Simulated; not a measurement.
**RbBH4: which structure is lowest**

Which of 2 starting structures gives the lowest energy for RbBH4? Each is relaxed alike.

Program: an electronic-structure code. Level of theory: DFT PBE, scalar-relativistic, plane waves, PAW. These are calculated values, not measurements.

**1. The system as given**

It takes space group F-43m (No. 216, cubic). Conventional cell: a = 6.906 Å, b = 6.906 Å, c = 6.906 Å, α = 90.00°, β = 90.00°, γ = 90.00°. Around Rb (site symmetry -43m) lie 12 H at 2.92 Å. Around B (site symmetry -43m) lie 4 H at 1.23 Å. H (site symmetry 3m) has 1 B at 1.23 Å in its first shell of neighbours.

Coordinates:

```
CELL_PARAMETERS angstrom
0.00000 3.45324 3.45324
3.45324 0.00000 3.45324
3.45324 3.45324 0.00000
ATOMIC_POSITIONS crystal
Rb 0.00000 0.00000 0.00000
B 0.50000 0.50000 0.50000
H 0.60242 0.60242 0.60242
H 0.19275 0.60242 0.60242
H 0.60242 0.60242 0.19275
H 0.60242 0.19275 0.60242
```

This is candidate A: structure listed in a database for this formula (F-43m, No. 216).

**2. Quick check of gap, pressure and forces (candidate A)**

The input, input.yaml:

```yaml
crystal:
  lattice:
    - [0.0, 3.45324022, 3.45324022]
    - [3.45324022, 0.0, 3.45324022]
    - [3.45324022, 3.45324022, 0.0]
  atoms:
    - { symbol: Rb, position: [0.0, 0.0, 0.0] }
    - { symbol: B, position: [0.5, 0.5, 0.5] }
    - { symbol: H, position: [0.6024152, 0.6024152, 0.6024152] }
    - { symbol: H, position: [0.1927544, 0.6024152, 0.6024152] }
    - { symbol: H, position: [0.6024152, 0.6024152, 0.1927544] }
    - { symbol: H, position: [0.6024152, 0.1927544, 0.6024152] }
basis:
  ecutwfc: 420
kpoints:
  mp_grid: { grid: [4, 4, 4] }
hamiltonian:
  xc: pbe
scf:
  occupations: { method: gaussian, width: 0.1 }
  lower_state_search: "off"
output:
  forces: true
  stress: true
  eigenvalues: true
```

On the command line:

```
> dft run input.yaml --threads 1 --pin off --max-ram 2560MiB --backend cpu --events-out ev --progress --plain --runs-dir out
```

The program printed (excerpt; [...] marks lines left out):

```text
Warning: RAYON_NUM_THREADS=1 ignored (pool sized by the plan → 1); use --threads N
[...]
Pseudopotentials: kind: paw
Pseudopotential: Rb, paw, valence charge 9, recommended cutoff 420 eV (normal), Rb.paw
Pseudopotential: B, paw, valence charge 3, recommended cutoff 420 eV (normal), B.paw
Pseudopotential: H, paw, valence charge 1, recommended cutoff 420 eV (normal), H.paw
Functional definition: PBE
[...]
Crystal: 6 atoms, lattice volume = 82.359 Å³
Basis set: ecut = 420 eV, 1639 PW (Γ), exchange–correlation on 72×72×72 points (8 copies of the dense FFT grid, shifted against one another)
Bands: 14, of which v1, the nominal top of the filled ones, is band 8 counted from 1 (7 counted from 0)
Symmetry: 24 space group operations
[...]
Fermi energy:    2.142949 eV
[...]
--- Forces (eV/Å), atoms counted from 1 ---
  atom   1  Rb     0.00000000    -0.00000000    -0.00000000
  atom   2  B      0.00000000    -0.00000000    -0.00000000
  atom   3  H      0.04640696     0.04640696     0.04640696
  atom   4  H      0.04640696    -0.04640696    -0.04640696
  atom   5  H     -0.04640696    -0.04640696     0.04640696
  atom   6  H     -0.04640696     0.04640696    -0.04640696
[...]
--- Stress (GPa, compression-positive) ---
        0.987083      -0.000000      -0.000000
        0.000000       0.987083       0.000000
        0.000000       0.000000       0.987083
  P = ⅓ Tr σ = 0.9871 GPa (9.871 kbar)
--- Band table (eV; the first three rows and the last of 8) ---
  k-point 0: bands = ["-24.5119", "-8.5804", "-8.5804", "-8.5804", "-6.5753", "-0.8949", "-0.8949", "-0.8949", "5.4579", "6.7850", "6.7850", "6.7850", "8.3409"]
[...]
```

Wall time 1.2 s (1 thread of Arm Neoverse V2, shared host); peak memory 0.29 GiB.

Read-out: pressure 1.0 GPa, largest force 0.08 eV/Å, gap on this mesh 6.08 eV. By this gap the next run takes a mesh of 6×6×6 and a smearing of 0.02 eV.

**3. Full relaxation (candidate A)**

Edit input.yaml of step 2 so:

```diff
@@ -15,3 +15,3 @@
 kpoints:
-  mp_grid: { grid: [4, 4, 4] }
+  mp_grid: { grid: [6, 6, 6] }
 hamiltonian:
@@ -19,4 +19,3 @@
 scf:
-  occupations: { method: gaussian, width: 0.1 }
-  lower_state_search: "off"
+  occupations: { method: gaussian, width: 0.02 }
 output:
@@ -25 +24,6 @@
   eigenvalues: true
+relax:
+  adjacent_minimum: "off"
+  f_tol: 0.01
+  max_steps: 80
+  cell: { stress_tol: 0.05 }
```

On the command line:

```
> dft run input.yaml --threads 1 --pin off --max-ram 2560MiB --backend cpu --events-out ev --progress --plain --runs-dir out
```

The program printed:

```text
Warning: RAYON_NUM_THREADS=1 ignored (pool sized by the plan → 1); use --threads N
Engine: dft, aarch64-unknown-linux-gnu
[... 5 set-up lines as earlier in the session ...]
  parameter kappa = 0.804
  parameter beta = 0.06672455060314922
  exchange = pbe_x(kappa = kappa, mu = beta*pi^2/3)
  correlation = pbe_c(beta = beta)
Crystal: 6 atoms, lattice volume = 82.359 Å³
Basis set: ecut = 420 eV, 1639 PW (Γ), exchange–correlation on 72×72×72 points (8 copies of the dense FFT grid, shifted against one another)
Bands: 14, of which v1, the nominal top of the filled ones, is band 8 counted from 1 (7 counted from 0)
[... 1 set-up line as earlier in the session ...]
Space group: F-43m (ITA 216), of the structure as read, at distance tolerance 4.4e-5 Å
k-points: 16 of 216 (time reversal used)
Non-local potential: Rb, projectors of the file, l = 0: 3, l = 1: 2, l = 2: 2
Non-local potential: B, projectors of the file, l = 0: 2, l = 1: 2, l = 2: 1
Non-local potential: H, projectors of the file, l = 0: 2, l = 1: 1
PAW form: soft (Blöchl's): semilocal exchange-correlation on the pseudo side does not see the compensation charge
PAW one-centre angular grid: Rb, 110 points (default); XC on 64 Gauss nodes
PAW one-centre angular grid: B, 110 points (default); XC on 64 Gauss nodes
PAW one-centre angular grid: H, 110 points (default); XC on 64 Gauss nodes
Initial density: superposition of atomic densities (neutral atoms: chi_scale 0, normalization atom), corrected by the library's trained network
Initial wavefunctions: pseudopotential atomic-orbital guess
Functional: x = pbe(κ = 0.804, μ = 0.2195149727645171), c = pbe(β = 0.06672455060314922)
SCF iter   1: F=—  HF=-3489.116826 eV  |F-HF|=—  |Δ(HF+E_count)|=         —  Δρ=7.02e-4  dr2=7.67e-4  ethr=1.77e-3  ⟨swp⟩=6.4  Hψ=1522  notcnv=0
preconditioner: auto → none  [insulator: Δε(μ)=6.062 eV  Ē_g=13.390 eV  σ=0.020 eV  W_gap=1.00  n_scr=14 (ndim 8)  ℏωp=15.3 eV  f_vac=0.077  D(μ)=0.00/eV (n_scr^D=0)  ε∞_Penn≈2.3]
SCF iter   2: F=—  HF=-3489.118274 eV  |F-HF|=—  |Δ(HF+E_count)|=   1.45e-3  Δρ=4.00e-4  dr2=1.78e-4  ethr=4.79e-6  ⟨swp⟩=2.5  Hψ=546  notcnv=0  defer=26
SCF iter   3: F=—  HF=-3489.118757 eV  |F-HF|=—  |Δ(HF+E_count)|=   4.83e-4  Δρ=1.81e-4  dr2=3.50e-5  ethr=1.11e-6  ⟨swp⟩=2.0  Hψ=352  notcnv=0  defer=26
SCF iter   4: F=—  HF=-3489.118792 eV  |F-HF|=—  |Δ(HF+E_count)|=   3.48e-5  Δρ=3.12e-5  dr2=9.71e-7  ethr=2.19e-7  ⟨swp⟩=2.0  Hψ=292  notcnv=0  defer=26
iter 5 did not close the SCF: its close was put off for the readings that it lacked (scf_convergence_deferred on its scf_iter line)
SCF iter   5: F=-3489.118796 eV  HF=-3489.118795 eV  |F-HF|=9.15e-8  |Δ(HF+E_count)|=   3.90e-6  Δρ=7.21e-6  dr2=1.84e-8  ethr=6.07e-9  ⟨swp⟩=2.0  Hψ=320  notcnv=0  defer=26
SCF iter   6: F=-3489.118796 eV  HF=-3489.118796 eV  |F-HF|=2.11e-10  |Δ(HF+E_count)|=   1.07e-7  Δρ=1.42e-6  dr2=2.11e-9  ethr=1.15e-10  ⟨swp⟩=7.2  Hψ=1119  notcnv=0
SCF 1 converged in 6 iterations: F = -3489.118796 eV  dr2 = 2.11e-9
relax step   1: F+E_penalty+E_count = -3489.11879560 eV  Δ(F+E_penalty+E_count) = +0.000e0 eV  max|allowed force component| = 4.652e-2 eV/Å  Δτ_max = 0.0000 Å  P = +0.986 GPa  Ω = 82.359 Å³  (6 SCF iters, dr2 threshold 1.00e-7 eV, accepted)
Crystal: 6 atoms, lattice volume = 85.715 Å³
Basis set: ecut = 420 eV, 1687 PW (Γ), exchange–correlation on 72×72×72 points (8 copies of the dense FFT grid, shifted against one another)
Initial density: handed on by an earlier stage of this run
Initial wavefunctions: those handed on with the density
iter 1 solved again at ethr=5.31e-5 eV; its pass at ethr=3.10e-3 eV (dr2=8.50e-3 eV) is discarded
SCF iter   1: F=—  HF=-3489.128729 eV  |F-HF|=—  |Δ(HF+E_count)|=         —  Δρ=2.75e-3  dr2=8.14e-3  ethr=5.31e-5  ⟨swp⟩=1.8  Hψ=1535  notcnv=0
preconditioner: auto → none  [insulator: Δε(μ)=6.021 eV  Ē_g=13.285 eV  σ=0.020 eV  W_gap=1.00  n_scr=14 (ndim 8)  ℏωp=15.0 eV  f_vac=0.099  D(μ)=0.00/eV (n_scr^D=0)  ε∞_Penn≈2.3]
SCF iter   2: F=—  HF=-3489.126256 eV  |F-HF|=—  |Δ(HF+E_count)|=   2.47e-3  Δρ=1.18e-3  dr2=9.39e-4  ethr=5.09e-5  ⟨swp⟩=3.1  Hψ=391  notcnv=0
SCF iter   3: F=—  HF=-3489.126120 eV  |F-HF|=—  |Δ(HF+E_count)|=   1.35e-4  Δρ=2.77e-4  dr2=9.79e-5  ethr=5.87e-6  ⟨swp⟩=2.0  Hψ=331  notcnv=0
SCF iter   4: F=—  HF=-3489.126119 eV  |F-HF|=—  |Δ(HF+E_count)|=   1.63e-6  Δρ=9.69e-5  dr2=3.45e-6  ethr=6.12e-7  ⟨swp⟩=2.0  Hψ=276  notcnv=0
SCF iter   5: F=-3489.126122 eV  HF=-3489.126122 eV  |F-HF|=1.05e-8  |Δ(HF+E_count)|=   3.32e-6  Δρ=8.34e-6  dr2=4.14e-8  ethr=3.75e-9  ⟨swp⟩=7.4  Hψ=1236  notcnv=0
SCF 2 converged in 5 iterations: F = -3489.126122 eV  dr2 = 4.14e-8
relax step   2: F+E_penalty+E_count = -3489.12612203 eV  Δ(F+E_penalty+E_count) = -7.326e-3 eV  max|allowed force component| = 3.154e-2 eV/Å  Δτ_max = 0.0135 Å  P = +0.314 GPa  Ω = 85.715 Å³  energy of the carried Pulay correction = -2.396e-3 eV  (5 SCF iters, dr2 threshold 6.00e-7 eV, accepted)
Crystal: 6 atoms, lattice volume = 86.666 Å³
iter 1 solved again at ethr=8.15e-6 eV; its pass at ethr=3.10e-3 eV (dr2=1.30e-3 eV) is discarded
SCF iter   1: F=—  HF=-3489.126712 eV  |F-HF|=—  |Δ(HF+E_count)|=         —  Δρ=9.33e-4  dr2=1.31e-3  ethr=8.15e-6  ⟨swp⟩=2.8  Hψ=1429  notcnv=0
preconditioner: auto → none  [insulator: Δε(μ)=6.073 eV  Ē_g=13.266 eV  σ=0.020 eV  W_gap=1.00  n_scr=14 (ndim 8)  ℏωp=14.9 eV  f_vac=0.093  D(μ)=0.00/eV (n_scr^D=0)  ε∞_Penn≈2.3]
SCF iter   2: F=—  HF=-3489.126302 eV  |F-HF|=—  |Δ(HF+E_count)|=   4.10e-4  Δρ=3.43e-4  dr2=9.47e-5  ethr=8.15e-6  ⟨swp⟩=2.0  Hψ=331  notcnv=0
SCF iter   3: F=—  HF=-3489.126282 eV  |F-HF|=—  |Δ(HF+E_count)|=   2.04e-5  Δρ=1.04e-4  dr2=1.07e-5  ethr=5.92e-7  ⟨swp⟩=2.0  Hψ=288  notcnv=0
SCF iter   4: F=—  HF=-3489.126281 eV  |F-HF|=—  |Δ(HF+E_count)|=   6.65e-7  Δρ=3.06e-5  dr2=9.40e-7  ethr=6.70e-8  ⟨swp⟩=2.0  Hψ=288  notcnv=0
SCF iter   5: F=-3489.126281 eV  HF=-3489.126281 eV  |F-HF|=5.20e-9  |Δ(HF+E_count)|=   1.22e-7  Δρ=4.28e-6  dr2=2.05e-8  ethr=1.54e-9  ⟨swp⟩=7.0  Hψ=1153  notcnv=0
SCF 3 converged in 5 iterations: F = -3489.126281 eV  dr2 = 2.05e-8
relax step   3: F+E_penalty+E_count = -3489.12628124 eV  Δ(F+E_penalty+E_count) = -1.592e-4 eV  max|allowed force component| = 1.180e-3 eV/Å  Δτ_max = 0.0014 Å  P = +0.020 GPa  Ω = 86.666 Å³  energy of the carried Pulay correction = -3.057e-3 eV  (5 SCF iters, dr2 threshold 2.46e-7 eV, accepted)
Initial wavefunctions: pseudopotential atomic-orbital guess (no wavefunctions were taken with the density)
iter 1 solved again at ethr=2.28e-7 eV; its pass at ethr=3.10e-3 eV (dr2=3.64e-5 eV) is discarded
SCF iter   1: F=—  HF=-3489.128257 eV  |F-HF|=—  |Δ(HF+E_count)|=         —  Δρ=2.32e-4  dr2=2.36e-6  ethr=2.28e-7  ⟨swp⟩=3.4  Hψ=2213  notcnv=0
preconditioner: auto → none  [insulator: Δε(μ)=6.090 eV  Ē_g=13.271 eV  σ=0.020 eV  W_gap=1.00  n_scr=14 (ndim 8)  ℏωp=14.9 eV  f_vac=0.088  D(μ)=0.00/eV (n_scr^D=0)  ε∞_Penn≈2.3]
SCF iter   2: F=—  HF=-3489.129356 eV  |F-HF|=—  |Δ(HF+E_count)|=   1.10e-3  Δρ=1.17e-4  dr2=5.90e-7  ethr=1.47e-8  ⟨swp⟩=2.0  Hψ=401  notcnv=0
SCF iter   3: F=—  HF=-3489.129819 eV  |F-HF|=—  |Δ(HF+E_count)|=   4.63e-4  Δρ=1.04e-5  dr2=3.09e-8  ethr=3.69e-9  ⟨swp⟩=2.0  Hψ=371  notcnv=0
SCF iter   4: F=—  HF=-3489.129822 eV  |F-HF|=—  |Δ(HF+E_count)|=   3.20e-6  Δρ=2.53e-6  dr2=5.25e-9  ethr=1.93e-10  ⟨swp⟩=2.0  Hψ=288  notcnv=0
SCF iter   5: F=—  HF=-3489.129822 eV  |F-HF|=—  |Δ(HF+E_count)|=   4.96e-8  Δρ=7.26e-7  dr2=1.84e-10  ethr=3.28e-11  ⟨swp⟩=2.0  Hψ=288  notcnv=0
SCF iter   6: F=-3489.129822 eV  HF=-3489.129822 eV  |F-HF|=2.14e-11  |Δ(HF+E_count)|=   6.12e-9  Δρ=1.14e-7  dr2=5.49e-12  ethr=1.00e-12  ⟨swp⟩=5.1  Hψ=786  notcnv=0
SCF 4 converged in 6 iterations: F = -3489.129822 eV  dr2 = 5.49e-12
relax step   4: F+E_penalty+E_count = -3489.12982223 eV  Δ(F+E_penalty+E_count) = -3.541e-3 eV  max|allowed force component| = 8.739e-4 eV/Å  Δτ_max = 0.0000 Å  P = +0.055 GPa  Ω = 86.666 Å³  stress off target by 5.53e-2 GPa  SCF on the basis re-selected at this cell (its energy is not comparable with the rows above)  (6 SCF iters)
basis re-selected at this cell: Δ(F+E_penalty+E_count) = -3.541e-3 eV, ΔP = +0.035 GPa vs the last step (what re-selecting the basis moved, of the pressure what is left beyond the Pulay correction that the steps carried, after the strain that the cell walked since its last selection, with what the two solves' SCF thresholds leave and, on support functions, any second-order correction that the steps lacked; it is no measure of the basis error at this ecutwfc). This SCF's stress stands 5.53e-2 GPa from its target on what of the cell is left free (relax.cell.stress_tol is 5.00e-2 GPa) and its largest allowed force component is 8.74e-4 eV/Å (relax.f_tol is 1.00e-2 eV/Å): not within both, so this SCF does not close the relaxation
Crystal: 6 atoms, lattice volume = 87.019 Å³
iter 1 solved again at ethr=4.70e-7 eV; its pass at ethr=3.10e-3 eV (dr2=7.52e-5 eV) is discarded
SCF iter   1: F=—  HF=-3489.129649 eV  |F-HF|=—  |Δ(HF+E_count)|=         —  Δρ=2.72e-4  dr2=7.02e-5  ethr=4.70e-7  ⟨swp⟩=2.2  Hψ=1552  notcnv=0
preconditioner: auto → none  [insulator: Δε(μ)=6.099 eV  Ē_g=13.264 eV  σ=0.020 eV  W_gap=1.00  n_scr=14 (ndim 8)  ℏωp=14.9 eV  f_vac=0.091  D(μ)=0.00/eV (n_scr^D=0)  ε∞_Penn≈2.3]
SCF iter   2: F=—  HF=-3489.129632 eV  |F-HF|=—  |Δ(HF+E_count)|=   1.69e-5  Δρ=1.14e-4  dr2=8.55e-6  ethr=4.39e-7  ⟨swp⟩=2.0  Hψ=274  notcnv=0
SCF iter   3: F=—  HF=-3489.129632 eV  |F-HF|=—  |Δ(HF+E_count)|=   7.53e-7  Δρ=2.50e-5  dr2=8.46e-7  ethr=5.35e-8  ⟨swp⟩=2.0  Hψ=288  notcnv=0
SCF iter   4: F=—  HF=-3489.129633 eV  |F-HF|=—  |Δ(HF+E_count)|=   1.46e-6  Δρ=1.01e-5  dr2=3.58e-8  ethr=5.29e-9  ⟨swp⟩=2.0  Hψ=283  notcnv=0
SCF iter   5: F=-3489.129633 eV  HF=-3489.129633 eV  |F-HF|=5.46e-12  |Δ(HF+E_count)|=   3.02e-8  Δρ=8.00e-7  dr2=5.86e-10  ethr=4.78e-11  ⟨swp⟩=6.0  Hψ=1087  notcnv=0
SCF 5 converged in 5 iterations: F = -3489.129633 eV  dr2 = 5.86e-10
relax step   5: F+E_penalty+E_count = -3489.12963313 eV  Δ(F+E_penalty+E_count) = +1.891e-4 eV  max|allowed force component| = 9.285e-4 eV/Å  Δτ_max = 0.0015 Å  P = +0.005 GPa  Ω = 87.019 Å³  energy of the carried Pulay correction = -2.460e-4 eV  (5 SCF iters, dr2 threshold 7.64e-9 eV, accepted)
iter 1 solved again at ethr=2.03e-7 eV; its pass at ethr=3.10e-3 eV (dr2=3.25e-5 eV) is discarded
SCF iter   1: F=—  HF=-3489.129263 eV  |F-HF|=—  |Δ(HF+E_count)|=         —  Δρ=1.11e-4  dr2=2.48e-7  ethr=2.03e-7  ⟨swp⟩=3.5  Hψ=2231  notcnv=0
preconditioner: auto → none  [insulator: Δε(μ)=6.101 eV  Ē_g=13.264 eV  σ=0.020 eV  W_gap=1.00  n_scr=14 (ndim 8)  ℏωp=14.9 eV  f_vac=0.090  D(μ)=0.00/eV (n_scr^D=0)  ε∞_Penn≈2.3]
SCF iter   2: F=—  HF=-3489.129707 eV  |F-HF|=—  |Δ(HF+E_count)|=   4.45e-4  Δρ=5.55e-5  dr2=6.03e-8  ethr=1.55e-9  ⟨swp⟩=2.4  Hψ=393  notcnv=0
SCF iter   3: F=—  HF=-3489.129876 eV  |F-HF|=—  |Δ(HF+E_count)|=   1.69e-4  Δρ=6.66e-6  dr2=4.31e-9  ethr=3.77e-10  ⟨swp⟩=2.1  Hψ=347  notcnv=0
SCF iter   4: F=—  HF=-3489.129879 eV  |F-HF|=—  |Δ(HF+E_count)|=   2.59e-6  Δρ=9.50e-7  dr2=6.56e-10  ethr=2.69e-11  ⟨swp⟩=2.1  Hψ=337  notcnv=0
SCF iter   5: F=-3489.129879 eV  HF=-3489.129879 eV  |F-HF|=1.17e-9  |Δ(HF+E_count)|=   2.30e-8  Δρ=1.93e-7  dr2=1.48e-11  ethr=1.00e-12  ⟨swp⟩=4.1  Hψ=921  notcnv=0
SCF 6 converged in 5 iterations: F = -3489.129879 eV  dr2 = 1.48e-11
relax step   6: F+E_penalty+E_count = -3489.12987861 eV  Δ(F+E_penalty+E_count) = -2.455e-4 eV  max|allowed force component| = 9.287e-4 eV/Å  Δτ_max = 0.0000 Å  P = +0.006 GPa  Ω = 87.019 Å³  stress off target by 6.26e-3 GPa  SCF on the basis re-selected at this cell (its energy is not comparable with the rows above)  (5 SCF iters)
basis re-selected at this cell: Δ(F+E_penalty+E_count) = -2.455e-4 eV, ΔP = +0.001 GPa vs the last step (what re-selecting the basis moved, of the pressure what is left beyond the Pulay correction that the steps carried, after the strain that the cell walked since its last selection, with what the two solves' SCF thresholds leave and, on support functions, any second-order correction that the steps lacked; it is no measure of the basis error at this ecutwfc). This SCF's stress stands 6.26e-3 GPa from its target on what of the cell is left free (relax.cell.stress_tol is 5.00e-2 GPa) and its largest allowed force component is 9.29e-4 eV/Å (relax.f_tol is 1.00e-2 eV/Å): within both
SCF converged after 5 iterations
Free energy (F): -3489.129879 eV
Harris-Foulkes:  -3489.129879 eV  (|F-HF|=1.17e-9)
Internal energy: -3489.129879 eV  (E = F + TS)
E sigma→0 (E₀):  -3489.129879 eV
Fermi energy:    1.884125 eV
--- Per-component energies (eV) ---
  E_band       = -126.017951
  E_kinetic    = 297.866779
  E_local      = -733.626728  (includes V_loc(G=0)·N_el)
  E_nonlocal   = 190.853248
  E_hartree    = 191.979025
  E_xc         = -199.731125
  E_vxc        = -222.629654  (∫ρ·V_xc dr)
  E_paw        = -2698.854548  (= ΣΔE_a)
  E_vpaw       = -42.434591  (= ΣTr[D̂ρ^β])
  E_aug_tail   = -0.005084  (compensation charges beyond the density's cutoff)
  E_ewald      = -537.611447
  E_smearing   = -0.000000  (= −TS)
  E_closure    = 0.000000  (closes the sum)
  Σ components = -3489.129879   (vs F -3489.129879, Δ=0.00e0)
--- Forces (eV/Å), atoms counted from 1 ---
  atom   1  Rb    -0.00000000    -0.00000000    -0.00000000
  atom   2  B     -0.00000000    -0.00000000    -0.00000000
  atom   3  H      0.00092870     0.00092870     0.00092870
  atom   4  H      0.00092870    -0.00092870    -0.00092870
  atom   5  H     -0.00092870    -0.00092870     0.00092870
  atom   6  H     -0.00092870     0.00092870    -0.00092870
  max |Σ_I F_I| component: 1.07e-16 eV/Å
--- Stress (GPa, compression-positive) ---
        0.006262       0.000000      -0.000000
       -0.000000       0.006262       0.000000
        0.000000       0.000000       0.006262
  P = ⅓ Tr σ = 0.0063 GPa (0.063 kbar)
--- Band table (eV; the first three rows and the last of 16) ---
  k-point 0: bands = ["-24.9215", "-8.9860", "-8.9860", "-8.9860", "-6.7512", "-1.1687", "-1.1687", "-1.1687", "4.9709", "6.4785", "6.4785", "6.4785", "7.9634", "7.9634"]
  k-point 1: bands = ["-24.9200", "-9.0655", "-8.9885", "-8.9885", "-6.6002", "-1.4223", "-1.2244", "-1.2244", "5.3715", "6.3086", "6.7396", "6.7396", "8.3173", "8.3173"]
  k-point 2: bands = ["-24.9170", "-9.2043", "-8.9935", "-8.9935", "-6.3016", "-1.8998", "-1.3313", "-1.3313", "5.8960", "6.6864", "7.5178", "7.5178", "9.0827", "9.0827"]
  k-point 15: bands = ["-24.9136", "-9.1201", "-9.0735", "-9.0679", "-6.3268", "-1.8470", "-1.4450", "-1.3084", "5.5549", "7.2109", "7.4932", "9.1037", "9.4433", "10.1205"]
--- Relaxed structure (4 steps of the walk, 4 accepted, 2 SCFs on fresh bases) ---
  F+E_penalty+E_count = -3489.12987861 eV   max|allowed force component| = 9.287e-4 eV/Å   (the final SCF, on the basis selected at the relaxed cell)
  cell:  # Å, volume = 87.0192 Å³
    - [1.4649194594574817e-33, 3.5171841756574804, 3.5171841756574804]
    - [3.5171841756574804, 1.9489798025825628e-33, 3.5171841756574804]
    - [3.5171841756574804, 3.5171841756574804, 3.7450984441782586e-33]
  atoms:
    - { symbol: Rb, position: [-1.5959970034948725e-19, 3.924582795479066e-20, 4.971138207607006e-20] }
    - { symbol: B, position: [0.5, 0.5, 0.5] }
    - { symbol: H, position: [0.6010424220042875, 0.6010424220042875, 0.6010424220042875] }
    - { symbol: H, position: [0.1968727339871379, 0.6010424220042875, 0.6010424220042876] }
    - { symbol: H, position: [0.6010424220042875, 0.6010424220042875, 0.1968727339871379] }
    - { symbol: H, position: [0.6010424220042875, 0.1968727339871379, 0.6010424220042876] }
```

Wall time 13 s (1 thread of Arm Neoverse V2, shared host); peak memory 0.33 GiB.

Step by step:

```csv
step,E - E(step 1) (eV/cell),largest force component (eV/Å),pressure (GPa),volume (Å³)
1,0.0000,0.0465,0.99,82.36
2,-0.0073,0.0315,0.31,85.72
3,-0.0075,0.0012,0.02,86.67
4,-0.0110,0.0009,0.06,86.67
5,-0.0108,0.0009,0.01,87.02
6,-0.0111,0.0009,0.01,87.02
```

Step 1 is the start. Steps 4, 6 each repeat the geometry before them on a plane-wave basis chosen anew, so the energy can jump there without any move.

Lengths and angles in the start's conventional setting:

|  | before | after | change |
| --- | --- | --- | --- |
| a (Å) | 6.906 | 7.034 | +1.9 % |
| b (Å) | 6.906 | 7.034 | +1.9 % |
| c (Å) | 6.906 | 7.034 | +1.9 % |
| volume (Å³/atom) | 13.73 | 14.50 | +5.7 % |
| shortest distance (Å) | 1.225 | 1.231 | +0.5 % |
| space group (0.01 Å) | F-43m | F-43m | same |

Forces and stress were held to the start's 24 operations: a distortion of lower symmetry was not tested.

**4. Candidate B: zircon type (I4_1/amd, No. 141)**

Symmetry: I4_1/amd, No. 141, tetragonal system. Conventional cell: a = 7.296 Å, b = 7.296 Å, c = 6.607 Å, α = 90.00°, β = 90.00°, γ = 90.00°. Rb (site symmetry -4m2) is surrounded by 8 H at 2.35 to 2.51 Å. B (site symmetry -4m2) is surrounded by 4 H at 1.79 Å. H (site symmetry m) has 1 B at 1.79 Å and 2 Rb at 2.35 to 2.51 Å in its first shell of neighbours.

```cif
data_structure
_symmetry_space_group_name_H-M 'P 1'
_symmetry_Int_Tables_number 1
_cell_length_a 6.1261
_cell_length_b 6.1261
_cell_length_c 6.1261
_cell_angle_alpha 106.906
_cell_angle_beta 106.906
_cell_angle_gamma 114.734
_cell_volume 175.85
loop_
_atom_site_label
_atom_site_type_symbol
_atom_site_fract_x
_atom_site_fract_y
_atom_site_fract_z
_atom_site_occupancy
Rb1 Rb 0.75000 0.25000 0.50000 1
Rb2 Rb 0.00000 0.00000 0.00000 1
B1 B 0.25000 0.75000 0.50000 1
B2 B 0.50000 0.50000 0.00000 1
H1 H 0.13680 0.32110 0.81570 1
H2 H 0.07110 0.75540 0.68430 1
H3 H 0.50540 0.32110 0.18430 1
H4 H 0.07110 0.38680 0.31570 1
H5 H 0.61320 0.92890 0.68430 1
H6 H 0.67890 0.86320 0.18430 1
H7 H 0.24460 0.92890 0.31570 1
H8 H 0.67890 0.49460 0.81570 1
```

(Part 1 of 4 ends here.)
